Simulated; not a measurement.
# GaPHCl (singlet): relaxing a cheap start

Aim: relax a generated start of GaPHCl (singlet) and see which bonds hold.

Program: an electronic-structure code, Gaussian basis. Level of theory: RKS PBE0/def2-TZVP. These are calculated values, not measurements.

## (1) Starting geometry

4 atoms, charge 0, spin multiplicity 1.

Atoms are counted from 1 here; the program's logs count them from 0.

Bond lengths: Cl1–Ga2 2.112 Å, Ga2–P3 2.237 Å, P3–H4 1.409 Å. Angles: Cl1–Ga2–P3 163.7°, Ga2–P3–H4 88.8°.

The start was built by rule and, where that kept it together, relaxed with GFN2-xTB. Sticks and bond lists go by distance. No spin-orbit coupling is included. 

## (2) The run

in.yaml

```yaml
crystal:
  periodic: [false, false, false]
  atoms:
    - {symbol: Cl, position_ang: [-2.073841, 0.004444, -0.000304]}
    - {symbol: Ga, position_ang: [0.033883, 0.138523, 0.000616]}
    - {symbol: P, position_ang: [2.216302, -0.350446, -0.001199]}
    - {symbol: H, position_ang: [2.494410, 1.030677, 0.004933]}
basis:
  gaussian: {orbitals: def2-TZVP}
hamiltonian: {xc: pbe0}
relax: {f_tol: 0.004, max_steps: 80}
```

On the command line:

```sh
$ dft run in.yaml --threads 1 --pin off --events-out ev --progress --plain --max-ram 2176MiB
```

The log of the run (excerpt; [...] marks lines left out):

```text
Functional definition: PBE0
  name "PBE0"
  cite "Adamo & Barone, J. Chem. Phys. 110, 6158 (1999) doi:10.1063/1.478522"
  cite "Perdew, Burke & Ernzerhof, Phys. Rev. Lett. 77, 3865 (1996) doi:10.1103/PhysRevLett.77.3865"
  parent pbe
[...]
1007 factors; their error is unknown
[...]
mean field -74192.65630102 eV, -2726.5298294740 hartree, gradient 3.7e-5 eV, S^2 0.000000; 0 other end points of the search recorded, 0 dependent functions left out
[...]
reference -74192.65632662 eV, -2726.5298304144 hartree; 32, 32 occupied and 96, 96 virtual orbitals, 1007 factors
relax step   1: F+E_penalty+E_count = -74192.65630102 eV  Δ(F+E_penalty+E_count) = +0.000e0 eV  max|allowed force component| = 1.315e0 eV/Å  Δτ_max = 0.0000 Å  (30 SCF iters, accepted)
[...]
relax step   7: F+E_penalty+E_count = -74192.77133295 eV  Δ(F+E_penalty+E_count) = -1.400e-4 eV  max|allowed force component| = 5.168e-3 eV/Å  Δτ_max = 0.0050 Å  (33 SCF iters, accepted)
[...]
relax step   8: F+E_penalty+E_count = -74192.77133463 eV  Δ(F+E_penalty+E_count) = -1.684e-6 eV  max|allowed force component| = 2.473e-4 eV/Å  Δτ_max = 0.0010 Å  (22 SCF iters, accepted)
1007 factors; their error is unknown
mean field -74192.77133463 eV, -2726.5340568812 hartree, gradient 3.0e-5 eV, S^2 0.000000; 1 other end points of the search recorded, 0 dependent functions left out
[...]
reference -74192.77135982 eV, -2726.5340578066 hartree; 32, 32 occupied and 96, 96 virtual orbitals, 1007 factors
Total energy: -74192.77135982 eV, -2726.5340578066 hartree
Atom 0 at    -1.970162     0.164934     0.000420 Å, force    -0.000083     0.000019     0.000000 eV/Å
Atom 1 at     0.128733    -0.064618    -0.000265 Å, force    -0.000124     0.000023     0.000000 eV/Å
Atom 2 at     2.244497    -0.356111    -0.001220 Å, force     0.000247     0.000137     0.000001 eV/Å
Atom 3 at     2.267686     1.078992     0.005111 Å, force    -0.000039    -0.000180    -0.000001 eV/Å
Dipole moment:    -0.250207     0.102647     0.000413 e Å
```

Wall time 22 s (1 thread of Intel Xeon 6975P-C, shared host); peak memory 0.29 GiB.

Step by step:

```tsv
step	energy from step 1 (eV)	largest force component (eV/Å)
1	0.0000	1.3145
2	-0.0868	0.2508
3	-0.1067	0.2866
4	-0.1137	0.1121
5	-0.1144	0.0822
6	-0.1149	0.0713
7	-0.1150	0.0052
8	-0.1150	0.0002
```

Close pairs (by a distance rule), those that changed most:

```tsv
bond	before (Å)	after (Å)	change (Å)
Ga2–P3	2.237	2.136	-0.101
P3–H4	1.409	1.435	+0.026
Cl1–Ga2	2.112	2.111	-0.001
```

Mulliken charges at the end point, from the report:

```tsv
atom	value (e)
Cl1	-0.22
Ga2	0.40
P3	-0.26
H4	0.09
```

At the end: Bond lengths: Cl1–Ga2 2.111 Å, Ga2–P3 2.136 Å, P3–H4 1.435 Å. Angles: Cl1–Ga2–P3 178.4°, Ga2–P3–H4 83.1°.

## (3) Outcome

```
                  quantity           value
                     steps               8
             energy gained        0.115 eV
shift from the start (rms)         0.188 Å
              total energy  -74192.7714 eV
             dipole moment          1.30 D
```

What this shows: The bonds of the start are those of the end. Ga2–P3 went from 2.237 to 2.136 Å. No vibrations were run, so this is a stationary point, not a proven minimum, and this spin need not be the ground state's.
